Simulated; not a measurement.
# LaMnSbO (P4/nmm): electronic structure

What is the electronic structure of LaMnSbO (P4/nmm) at the cell found before?

Computed with an electronic-structure code (DFT PBE+U (U_eff = 3.9 eV on Mn 3d), scalar-relativistic, plane waves, PAW, unless a step's input says otherwise).

**The experiment to reproduce.**

“Structural and 121Sb M\"ossbauer Spectroscopic Investigations of the Antimonide Oxides REMnSbO (RE = La, Ce, Pr, Nd, Sm, Gd, Tb) and REZnSbO (RE = La, Ce, Pr)”, 2008, arxiv:0804.1855 reports, for a bulk crystal of LaMnSbO at 300 K: lattice constant a 4.2395 Å.

The results are compared with them further down.

## (1) The starting structure

It takes space group P4/nmm (No. 129, tetragonal). Conventional cell: a = 4.306 Å, b = 4.306 Å, c = 9.739 Å, α = 90.00°, β = 90.00°, γ = 90.00°. La (site symmetry 4mm) has 4 O at 2.43 Å as nearest neighbours. Mn (site symmetry -4m2) has 4 Sb at 2.81 Å and 4 Mn at 3.04 Å as nearest neighbours. Around Sb (site symmetry 4mm) lie 4 Mn at 2.81 Å. Around O (site symmetry -4m2) lie 4 La at 2.43 Å.

As a file:

```xyz
8
Lattice="4.3058 0.0000 0.0000 0.0000 4.3058 0.0000 0.0000 0.0000 9.7389" Properties=species:S:1:pos:R:3 pbc="T T T"
La    0.0000    2.1529    8.6176
La    2.1529    0.0000    1.1213
Mn    0.0000    0.0000    4.8695
Mn    2.1529    2.1529    4.8695
Sb    2.1529    0.0000    6.6812
Sb    0.0000    2.1529    3.0577
O     2.1529    2.1529    0.0000
O     0.0000    0.0000    0.0000
```

The moments start at Mn 4.86, -4.86 μB.

## (2) The electronic structure

input.yaml reads:

```yaml
crystal:
  lattice:
    - [4.3058226162, 0.0, 0.0]
    - [0.0, 4.3058226162, 0.0]
    - [0.0, 0.0, 9.7389357519]
  atoms:
    - { symbol: La, position: [0.0, 0.5, 0.8848640646] }
    - { symbol: La, position: [0.5, 0.0, 0.1151359354] }
    - { symbol: Mn, position: [0.0, 0.0, 0.5], spin: 4.86 }
    - { symbol: Mn, position: [0.5, 0.5, 0.5], spin: -4.86 }
    - { symbol: Sb, position: [0.5, 0.0, 0.6860332817] }
    - { symbol: Sb, position: [0.0, 0.5, 0.3139667183] }
    - { symbol: O, position: [0.5, 0.5, 0.0] }
    - { symbol: O, position: [0.0, 0.0, 0.0] }
basis:
  ecutwfc: 420
  ecutrho_ratio: 4
kpoints:
  mp_grid: { grid: [6, 6, 2] }
  band_path:
    path:
      - [[0.0, 0.0, 0.0], [0.0, 0.5, 0.0], [0.5, 0.5, 0.0], [0.0, 0.0, 0.0], [0.0, 0.0, 0.5], [0.0, 0.5, 0.5], [0.5, 0.5, 0.5], [0.0, 0.0, 0.5]]
      - [[0.0, 0.5, 0.0], [0.0, 0.5, 0.5]]
      - [[0.5, 0.5, 0.0], [0.5, 0.5, 0.5]]
    npoints: 14
hamiltonian:
  xc: pbe
  hubbard: { sites: [{ species: Mn, l: d, u_eff: 3.9 }] }
scf:
  occupations: { method: gaussian, width: 0.05 }
  lower_state_search: "off"
  n_extra_bands: 37
output:
  forces: true
  stress: true
  eigenvalues: true
  populations: true
  hubbard: { sites: [{ species: La, l: f }, { species: Mn, l: d }] }
  dos: { projected: true, de: 0.02, nscf_kmesh: { grid: [9, 9, 3] } }
  bader: true
magnetization:
  spin_polarized: true
checkpoint:
  read: start.run
  write: ck
  compress: false
  write_wavefunctions: false
  write_every: 100000
```

start.run is the folder with the converged state of an earlier run on this cell.

Command:

```bash
dft run input.yaml --threads 4 --pin off --max-ram 10240MiB --backend cpu --events-out ev --progress --plain --runs-dir out
```

Output:

```text
Warning: checkpoint.read: spin seed differs: saved 6448844e4320…, current 22930fc41968…; the loaded state replaces the seed-built initial guess (but the starting_ns of a DFT+U solve that opens without the state's occupation matrices), so the run may converge into the producing seed's basin, or, where the symmetry group that follows from this deck's starting moments and starting_ns does not hold the saved magnetisation, lose that magnetisation at its first build. Where atoms have moved since the state was saved, this difference can also decide whether moments are moved with them. A self-consistent run of this deck without the state starts from its starting moments and, under a DFT+U term, its starting_ns
Warning: RAYON_NUM_THREADS=4 ignored (pool sized by the plan → 4); use --threads N
La: projections on atomic orbitals take those of the free atom [Kr 4d10] 4f0 5s2 5p6 5d1 6s2, of charge +0.00 (hamiltonian.pseudopotentials.projection_atoms); the dataset's partial waves leave at most 1.9e-5 of an orbital's norm unspanned inside its sphere
Mn: projections on atomic orbitals take those of the free atom [Ne] 3s2 3p6 3d5 4s2, of charge +0.00 (hamiltonian.pseudopotentials.projection_atoms); the dataset's partial waves leave at most 9.0e-7 of an orbital's norm unspanned inside its sphere
Sb: projections on atomic orbitals take those of the free atom [Kr] 4d10 5s2 5p3, of charge +0.00 (hamiltonian.pseudopotentials.projection_atoms); the dataset's partial waves leave at most 3.6e-6 of an orbital's norm unspanned inside its sphere
O: projections on atomic orbitals take those of the free atom [He] 2s2 2p4, of charge +0.00 (hamiltonian.pseudopotentials.projection_atoms); the dataset's partial waves leave at most 1.9e-8 of an orbital's norm unspanned inside its sphere
scf.n_extra_bands = 37 over 47 filled bands (N_el = 94.0): the run solves 84 bands
Engine: dft, aarch64-unknown-linux-gnu
Pseudopotentials: kind: paw
Pseudopotential: La, paw, valence charge 11, recommended cutoff 420 eV (normal), La.paw
Pseudopotential: Mn, paw, valence charge 15, recommended cutoff 420 eV (normal), Mn.paw
Pseudopotential: Sb, paw, valence charge 15, recommended cutoff 420 eV (normal), Sb.paw
Pseudopotential: O, paw, valence charge 6, recommended cutoff 420 eV (normal), O.paw
Functional definition: PBE
  parameter kappa = 0.804
  parameter beta = 0.06672455060314922
  exchange = pbe_x(kappa = kappa, mu = beta*pi^2/3)
  correlation = pbe_c(beta = beta)
Crystal: 8 atoms, lattice volume = 180.561 Å³
Basis set: ecut = 420 eV, 3497 PW (Γ), exchange–correlation on 60×60×144 points (8 copies of the dense FFT grid, shifted against one another)
Bands: 84, of which v1, the nominal top of the filled ones, is band 47 counted from 1 (46 counted from 0)
Symmetry: 8 space group operations
Space group: P-4m2 (ITA 115), of the structure as read, at distance tolerance 5.7e-5 Å
Magnetic group: BNS 129.418 (UNI 1078), of the structure as read, at distance tolerance 5.7e-5 Å
k-points: 20 of 72
Non-local potential: La, projectors of the file, l = 0: 3, l = 1: 2, l = 2: 2, l = 3: 3
Non-local potential: Mn, projectors of the file, l = 0: 3, l = 1: 2, l = 2: 3, l = 3: 1
Non-local potential: Sb, projectors of the file, l = 0: 2, l = 1: 2, l = 2: 2, l = 3: 2
Non-local potential: O, projectors of the file, l = 0: 2, l = 1: 2, l = 2: 1
PAW form: soft (Blöchl's): semilocal exchange-correlation on the pseudo side does not see the compensation charge
PAW one-centre angular grid: La, 590 points (default); XC on 64 Gauss nodes
PAW one-centre angular grid: Mn, 590 points (default); XC on 64 Gauss nodes
PAW one-centre angular grid: Sb, 590 points (default); XC on 64 Gauss nodes
PAW one-centre angular grid: O, 110 points (default); XC on 64 Gauss nodes
Initial density: read from a saved state, or passed on in memory by an earlier SCF of this step, an earlier step, the calling program or the single point that the run made first
Stability of the state it starts from, as read at its close in the collinear treatment: not read negative (Ritz values of 1 − χ₀K, real part plus size of imaginary part, from 1.0 to 1.1, by its mixing steps under the symmetry group of the SCF that read it); its run was given moments
Starting moments: Σ|m| = 9.72 μB on 2 of 8 sites; this step starts from the density that it was given
Initial wavefunctions: pseudopotential atomic-orbital guess
Functional: x = pbe(κ = 0.804, μ = 0.2195149727645171), c = pbe(β = 0.06672455060314922)
iter 1 solved again at ethr=1.79e-7 eV; its pass at ethr=3.10e-3 eV (dr2=1.69e-4 eV) is discarded
SCF iter   1: F=—  HF=-34407.915489 eV  |F-HF|=—  |Δ(HF+E_count)|=         —  Δρ=2.93e-7 (↑2.93e-7 ↓2.85e-7)  dr2=5.37e-10  dr2_m=1.55e-11  M=0.000 μB ∫|m|=9.629 μB  β_m=0.30  ethr=1.79e-7  ⟨swp⟩=3.0  Hψ=22720  notcnv=0
eigensolver tolerance schedule: the retry pair's looser diagonalisation over-reported the residual by 314467.43 of it (diagonalisation noise at an unbounded share of the residual, at the tolerance the schedule requests for it); recorded, not acted on — ethr = c·dr2/N_el stays at c = 1.0e-1
preconditioner: auto → Resta (q_TF=auto, 2.447 Å⁻¹)  ε∞=4.0  [insulator: Δε(μ)=0.853 eV  Ē_g=11.701 eV  σ=0.050 eV  W_gap=1.00  n_scr=54 (ndim 8)  ℏωp=20.3 eV  f_vac=0.001  D(μ)=0.00/eV (n_scr^D=0)  ε∞_Penn≈4.0]
spin=Collinear: Resta preconditioning applied to the charge; magnetization (m = ρ↑ − ρ↓) channel mixes plain (no charge-response kernel on spin).
SCF iter   2: F=—  HF=-34407.915487 eV  |F-HF|=—  |Δ(HF+E_count)|=   1.58e-6  Δρ=1.30e-7 (↑1.30e-7 ↓1.28e-7)  dr2=1.04e-10  dr2_m=2.04e-12  M=0.000 μB ∫|m|=9.629 μB  β_m=0.26  ethr=1.00e-12  ⟨swp⟩=7.5  Hψ=13248  notcnv=0
SCF iter   3: F=-34407.915487 eV  HF=-34407.915487 eV  |F-HF|=7.28e-12  |Δ(HF+E_count)|=  2.18e-11  Δρ=7.86e-8 (↑7.86e-8 ↓7.74e-8)  dr2=3.40e-11  dr2_m=1.42e-12  M=0.000 μB ∫|m|=9.629 μB  ethr=1.00e-12  ⟨swp⟩=1.0  Hψ=6880  notcnv=0
SCF 1 converged in 3 iterations: F = -34407.915487 eV  dr2 = 3.40e-11
NSCF: frozen V_eff on 129 k-points
NSCF: frozen V_eff on 30 k-points
SCF converged after 3 iterations
Magnetization: 0.0000 μB (47.0000 up, 47.0000 down)
Absolute magnetization: 9.6361 μB (∫|ρ↑−ρ↓|, with the PAW one-centre terms)
Spin contamination: 4.8974 ħ² per cell (⟨S²⟩ above its minimum at these occupations)
Per-site moments (μB) at R_I (Å): [(1.5282641226900646e-9, 1.0013087318508438), (1.5282638283867992e-9, 1.0013087318508438), (4.42227519134677, 1.1606964101514847), (-4.4222751754734295, 1.1606964101514847), (1.0140666563493629e-8, 1.1606964101514847), (1.0140665873157482e-8, 1.1606964101514847), (0.005997347931107194, 1.0013087318508438), (-0.0059973748477914765, 1.0013087318508438)]
Free energy (F): -34407.915487 eV
Harris-Foulkes:  -34407.915487 eV  (|F-HF|=7.28e-12)
Internal energy: -34407.915487 eV  (E = F + TS)
E sigma→0 (E₀):  -34407.915487 eV
Fermi energy:    11.035322 eV
--- Per-component energies (eV) ---
  E_band       = -1018.486809
  E_kinetic    = 1742.442349
  E_local      = -10267.031594  (includes V_loc(G=0)·N_el)
  E_nonlocal   = 1516.819132
  E_hartree    = 4387.375743
  E_xc         = -926.011572
  E_vxc        = -960.908155  (∫ρ·V_xc dr)
  E_hubbard    = 1.612425  (on-site DFT+U / exact-exchange correction)
  E_vhub       = -17.608013  (the Hubbard potential's part of the band-sum identity)
  E_paw        = -22914.517200  (= ΣΔE_a)
  E_vpaw       = -1806.956550  (= ΣTr[D̂ρ^β])
  E_aug_tail   = 0.004776  (compensation charges beyond the density's cutoff)
  E_ewald      = -7948.609545
  E_smearing   = -0.000000  (= −TS)
  E_closure    = -0.000000  (closes the sum)
  Σ components = -34407.915487   (vs F -34407.915487, Δ=0.00e0)
--- Forces (eV/Å), atoms counted from 1 ---
  atom   1  La    -0.00000000     0.00000000     0.00785363
  atom   2  La     0.00000000     0.00000000    -0.00785363
  atom   3  Mn     0.00000000    -0.00000000    -0.00000000
  atom   4  Mn    -0.00000000     0.00000000     0.00000000
  atom   5  Sb     0.00000000     0.00000000    -0.00312780
  atom   6  Sb    -0.00000000     0.00000000     0.00312780
  atom   7  O     -0.00000000     0.00000000     0.00000000
  atom   8  O      0.00000000     0.00000000    -0.00000000
  max |Σ_I F_I| component: 5.09e-24 eV/Å
--- Stress (GPa, compression-positive) ---
       -0.016839       0.000000       0.000000
        0.000000      -0.016839       0.000000
        0.000000       0.000000      -0.023359
  P = ⅓ Tr σ = -0.0190 GPa (-0.190 kbar)
--- Band table (eV; the first three rows and the last of 40) ---
  k-point 0 ↑: bands = ["-71.7364", "-67.0106", "-40.4778", "-40.4778", "-40.4498", "-35.8386", "-35.8386", "-35.8036", "-21.7973", "-21.6142", "-17.3457", "-17.3457", "-17.3367", "-17.3367", "-17.3360", "-17.3358", "-17.3224", "-17.3213", "-17.3205", "-17.3200", "-8.3251", "-7.3581", "-5.6870", "-5.6870", "-5.3256", "-5.2068", "-5.2068", "-4.3247", "0.8090", "1.5745", "4.9187", "4.9232", "5.0796", "5.0796", "5.1848", "6.0582", "6.3857", "6.5630", "6.5630", "7.1310", "7.4070", "7.4070", "9.4661", "9.4661", "10.1707", "10.6090", "10.6090", "11.6907", "11.8960", "12.7277", "12.7304", "12.7924", "12.9282", "13.0247", "13.0591", "13.0591", "13.0953", "13.0953", "13.1462", "13.1967", "13.1967", "13.2444", "13.2482", "13.4499", "13.4499", "13.5286", "13.6976", "13.6976", "14.2978", "14.4144", "14.8758", "15.0143", "15.2771", "15.2771", "15.3699", "15.7634", "15.9209", "16.6918", "16.6918", "17.0006", "17.6874", "17.6874", "17.8806", "19.0510"]
  k-point 1 ↑: bands = ["-71.7364", "-67.0106", "-40.4778", "-40.4778", "-40.4498", "-35.8387", "-35.8387", "-35.8036", "-21.7973", "-21.6142", "-17.3457", "-17.3457", "-17.3367", "-17.3367", "-17.3360", "-17.3358", "-17.3224", "-17.3213", "-17.3205", "-17.3200", "-8.3250", "-7.3581", "-5.6870", "-5.6870", "-5.3275", "-5.2068", "-5.2068", "-4.3221", "0.8049", "1.5902", "4.8610", "4.9751", "5.0791", "5.0791", "5.1848", "5.7162", "6.3878", "6.5713", "6.5713", "7.3854", "7.3854", "7.9673", "9.3806", "9.5373", "9.5373", "10.5330", "10.5330", "11.7678", "12.1354", "12.3728", "12.7277", "12.9106", "12.9247", "13.0194", "13.0194", "13.1031", "13.1031", "13.1575", "13.1911", "13.1911", "13.1983", "13.3694", "13.3907", "13.4813", "13.4813", "13.5174", "13.7496", "13.7496", "14.1773", "14.3319", "14.5184", "14.8388", "15.1889", "15.1889", "15.3760", "15.8579", "16.7971", "16.8360", "16.8360", "17.0002", "17.1689", "17.6581", "17.6581", "19.2682"]
  k-point 2 ↑: bands = ["-71.7364", "-67.0105", "-40.4778", "-40.4777", "-40.4498", "-35.8389", "-35.8388", "-35.8036", "-21.7790", "-21.6201", "-17.3460", "-17.3457", "-17.3368", "-17.3366", "-17.3357", "-17.3347", "-17.3220", "-17.3208", "-17.3206", "-17.3204", "-8.3932", "-7.7033", "-5.6490", "-5.4304", "-5.2934", "-5.2321", "-5.1874", "-4.1871", "0.9341", "1.6248", "4.9358", "4.9899", "5.0885", "5.1106", "5.1623", "6.1964", "6.3667", "6.5730", "6.6247", "6.9860", "7.2592", "7.7816", "8.4965", "9.5594", "9.6684", "10.0219", "10.5908", "11.9379", "12.4244", "12.7069", "12.7731", "12.8213", "12.8376", "12.9710", "13.0361", "13.0422", "13.1099", "13.1443", "13.1462", "13.1909", "13.2325", "13.2985", "13.3296", "13.4373", "13.4667", "13.4844", "13.6968", "14.1576", "14.3957", "14.6367", "14.7656", "14.9068", "14.9425", "15.5129", "15.7188", "15.8617", "15.8673", "16.3031", "16.7701", "17.1435", "17.4189", "17.5958", "17.8772", "18.7239"]
  k-point 19 ↓: bands = ["-71.7358", "-67.0113", "-40.4782", "-40.4782", "-40.4497", "-35.8392", "-35.8392", "-35.8035", "-21.6545", "-21.6545", "-17.3486", "-17.3459", "-17.3383", "-17.3368", "-17.3305", "-17.3305", "-17.3224", "-17.3224", "-17.3171", "-17.3171", "-8.8692", "-8.8618", "-5.5788", "-5.5788", "-5.3717", "-5.3665", "-3.5777", "-3.5706", "1.9649", "1.9649", "4.7268", "5.1417", "5.2622", "5.4386", "5.4386", "6.2513", "6.2513", "6.6267", "7.0673", "7.0673", "7.5602", "7.6950", "7.8392", "8.1796", "8.2072", "8.7098", "8.7098", "11.6334", "11.6334", "11.9928", "12.8781", "12.9206", "12.9486", "13.0458", "13.0466", "13.0466", "13.0678", "13.0727", "13.2280", "13.2677", "13.3090", "13.3090", "13.3975", "13.3975", "13.5337", "13.5524", "13.6804", "13.8621", "13.8621", "14.1665", "14.3623", "14.3623", "14.6128", "14.8239", "16.8659", "16.8659", "17.6032", "17.6032", "17.6395", "17.6408", "17.8198", "17.9978", "18.2036", "18.2036"]
Occupation matrices written to <dir>
--- Löwdin populations: 8 sites ---
  site symbol       q [e]    m [muB]
     0     La     10.2340     0.0000
     1     La     10.2340     0.0000
     2     Mn     14.0629     4.6328
     3     Mn     14.0629    -4.6328
     4     Sb     15.9298     0.0000
     5     Sb     15.9298     0.0000
     6      O      6.5353     0.0065
     7      O      6.5353    -0.0065
  spilling = 0.005064 (of n_electrons = 94.000000)
--- Bader charges: 8 sites ---
  site symbol  charge [e]  shift [e]    m [muB]
     0     La      1.9324     0.0002     0.0000
     1     La      1.9324     0.0002     0.0000
     2     Mn      0.6579     0.0003     4.6009
     3     Mn      0.6579     0.0003    -4.6009
     4     Sb     -1.2685     0.0003     0.0000
     5     Sb     -1.2685     0.0003     0.0000
     6      O     -1.3217     0.0002     0.0079
     7      O     -1.3217     0.0002    -0.0079
  estimated error of the sums over rays = 3.4e-4 e
--- Occupation matrices: 4 shells (run DFT+U table (all-electron-ortho-atomic); ε = 2.84e-5) ---
  La0 f_4F: site group C4v (4mm)
  La0 f_4F up     Tr n = 0.1305  λ = 0.011 0.011 0.017 0.021 0.022 0.022 0.027  [yz2 0.85 E(1.00) | xz2 0.81 E(1.00) | z3 0.99 A1(0.99) | xyz 1.00 B2(1.00) | y(3x2-y2) 0.85 E(1.00) | x(x2-3y2) 0.81 E(1.00) | z(x2-y2) 0.99 B1(0.99)]
  La0 f_4F dn     Tr n = 0.1305  λ = 0.011 0.011 0.017 0.021 0.022 0.022 0.027  [xz2 0.85 E(1.00) | yz2 0.81 E(1.00) | z3 0.99 A1(0.99) | xyz 1.00 B2(1.00) | x(x2-3y2) 0.85 E(1.00) | y(3x2-y2) 0.81 E(1.00) | z(x2-y2) 0.99 B1(0.99)]
  La1 f_4F: site group C4v (4mm)
  La1 f_4F up     Tr n = 0.1305  λ = 0.011 0.011 0.017 0.021 0.022 0.022 0.027  [xz2 0.85 E(1.00) | yz2 0.81 E(1.00) | z3 0.99 A1(0.99) | xyz 1.00 B2(1.00) | x(x2-3y2) 0.85 E(1.00) | y(3x2-y2) 0.81 E(1.00) | z(x2-y2) 0.99 B1(0.99)]
  La1 f_4F dn     Tr n = 0.1305  λ = 0.011 0.011 0.017 0.021 0.022 0.022 0.027  [yz2 0.85 E(1.00) | xz2 0.81 E(1.00) | z3 0.99 A1(0.99) | xyz 1.00 B2(1.00) | y(3x2-y2) 0.85 E(1.00) | x(x2-3y2) 0.81 E(1.00) | z(x2-y2) 0.99 B1(0.99)]
  Mn2 d_3D: site group D2d (-42m)
  Mn2 d_3D up     Tr n = 4.9472  λ = 0.986 0.989 0.989 0.991 0.992  [xy 1.00 B1(1.00) | 2× xz 0.50 E(1.00) | z2 1.00 A1(1.00) | x2-y2 1.00 B2(1.00)]
  Mn2 d_3D dn     Tr n = 0.3945  λ = 0.047 0.062 0.087 0.099 0.099  [z2 1.00 A1(1.00) | x2-y2 1.00 B2(1.00) | xy 1.00 B1(1.00) | 2× xz 0.50 E(1.00)]
  Mn3 d_3D: site group D2d (-42m)
  Mn3 d_3D up     Tr n = 0.3945  λ = 0.047 0.062 0.087 0.099 0.099  [z2 1.00 A1(1.00) | x2-y2 1.00 B2(1.00) | xy 1.00 B1(1.00) | 2× xz 0.50 E(1.00)]
  Mn3 d_3D dn     Tr n = 4.9472  λ = 0.986 0.989 0.989 0.991 0.992  [xy 1.00 B1(1.00) | 2× xz 0.50 E(1.00) | z2 1.00 A1(1.00) | x2-y2 1.00 B2(1.00)]
  Tr n, λ and their labels are of the run-group-symmetrised matrices; stabiliser: 16 of 32 elements of G0×{1,Θ} (closed), max defect 2.6e-9 at τ = 6.0e-6
```

It took 2.6 min on 4 threads of Arm Neoverse V1, shared host; peak memory 2.8 GiB.

In short: volume 22.570 Å³/atom, pressure -0.02 GPa, gap on the mesh 0.85 eV, moments in the atoms' spheres Mn 4.42, -4.42 μB.

From the band file, the three levels under and over the Fermi level at the path's corners (eV, zero at the valence-band top):

```tsv
point	filled	empty
Γ ↑	-0.44 0.00 0.00	1.08 1.29 2.12
X ↑	-1.47 -0.50 -0.35	1.66 1.73 1.87
M ↑	-2.35 -1.95 -1.95	0.85 0.85 1.31
Z ↑	-1.07 -0.08 -0.08	1.16 1.53 1.76
R ↑	-1.22 -0.51 -0.31	1.58 1.78 1.80
A ↑	-2.40 -1.90 -1.90	1.02 1.02 1.38
Γ ↓	-0.44 0.00 0.00	1.08 1.29 2.12
X ↓	-1.47 -0.50 -0.35	1.66 1.73 1.87
M ↓	-2.35 -1.95 -1.95	0.85 0.85 1.31
Z ↓	-1.07 -0.08 -0.08	1.16 1.53 1.76
R ↓	-1.22 -0.51 -0.31	1.58 1.78 1.80
A ↓	-2.40 -1.90 -1.90	1.02 1.02 1.38
```

Highest filled and lowest empty level along the path:

```tsv
distance (1/Å)	highest filled (eV)	lowest empty (eV)
0.00	0.00	1.08
0.26	-0.02	1.35
0.52	-0.16	1.62
0.78	-0.40	1.66
1.04	-1.35	1.25
1.30	-1.70	0.89
1.61	-1.67	0.88
1.98	-1.01	1.40
2.34	-0.23	1.35
2.56	-0.01	1.09
2.68	-0.05	1.12
2.79	-0.08	1.16
3.02	-0.10	1.39
3.28	-0.20	1.60
3.54	-0.31	1.58
3.80	-1.24	1.41
4.06	-1.69	1.09
4.35	-1.85	1.03
4.72	-1.02	1.42
5.08	-0.40	1.52
5.33	-0.35	1.66
5.44	-0.33	1.63
5.56	-0.32	1.59
5.65	-1.95	0.85
5.77	-1.93	0.92
5.88	-1.91	1.00
```

The density of states, summed over windows 1 eV wide (valence-band top at zero):

```tsv
from	to	up	down	La 4f	Mn 3d	La 5d	O 2p	Sb 5p
-7	-6	0.00	0.00	0.00	0.00	0.00	0.00	0.00
-6	-5	5.00	5.00	0.00	9.13	0.08	0.05	0.39
-5	-4	2.32	2.32	0.07	0.14	0.86	2.66	0.45
-4	-3	4.16	4.16	0.21	0.18	1.08	4.88	1.05
-3	-2	1.82	1.82	0.10	0.14	0.18	1.33	1.38
-2	-1	2.38	2.38	0.09	0.45	0.28	0.26	3.26
-1	0	1.33	1.33	0.06	0.43	0.15	0.10	1.76
0	1	0.05	0.05	0.00	0.04	0.03	0.00	0.00
1	2	2.73	2.73	0.92	2.24	0.99	0.09	0.26
2	3	16.04	16.04	24.11	4.36	1.83	0.28	0.42
3	4	4.29	4.29	1.57	1.59	2.94	0.34	0.38
```

Below -7 eV the file holds 3.8 more states, down to its end at -10 eV.

The projection uses the shells of the potentials' files: it has no valence p orbitals on Mn, so such weight is missing from the shares.

The shells' filling, with natural orbitals sorted by occupation:

```tsv
shell	channel	electrons	over 0.8	0.2 to 0.8	under 0.2
Mn 3d (atom 3)	up	4.95	5	0	0
Mn 3d (atom 3)	down	0.39	0	0	5
Mn 3d (atom 4)	up	0.39	0	0	5
Mn 3d (atom 4)	down	4.95	5	0	0
```

Spin moments on the atoms, as numbers (put along z; the direction is arbitrary without spin–orbit coupling):

```tsv
atom	x (μB)	y (μB)	z (μB)
Mn3	0.00	0.00	4.42
Mn4	0.00	0.00	-4.42
```

## (3) What came out

| quantity | value |
| --- | --- |
| pressure | -0.02 GPa |
| gap | 0.85 eV on the path, indirect |
| spin moments in spheres | Mn 4.42, -4.42 μB |
| Bader charges | La +1.93; Mn +0.66; Sb -1.27; O -1.32 e |

Only this one magnetic order is considered here. The gap on the path is indirect, 0.85 eV, with the valence top at Γ and the conduction bottom at M; the top 0.3 eV of the valence band is led by Sb 5p (66 % of the projected weight, then Mn 3d with 23 %), the lowest 0.3 eV of the conduction band by Mn 3d (53 % of the projected weight, then La 5d with 29 %). La gives up the most charge, +1.93 e by Bader's partition. A measured lattice constant a of LaMnSbO is 4.2395 Å (300 K; “Structural and 121Sb M\"ossbauer Spectroscopic Investigations of the Antimonide Oxides REMnSbO (RE = La, Ce, Pr, Nd, Sm, Gd, Tb) and REZnSbO (RE = La, Ce, Pr)”, 2008, arxiv:0804.1855); the calculated 4.306 Å misses it by +1.6 %. The calculation is for 0 K without zero-point motion. With a Hubbard U or exact exchange the result depends on the state in which the open shell ends, and a lower one can't be excluded. No dispersion term is included, so distances between weakly bound layers or units are the least certain numbers.
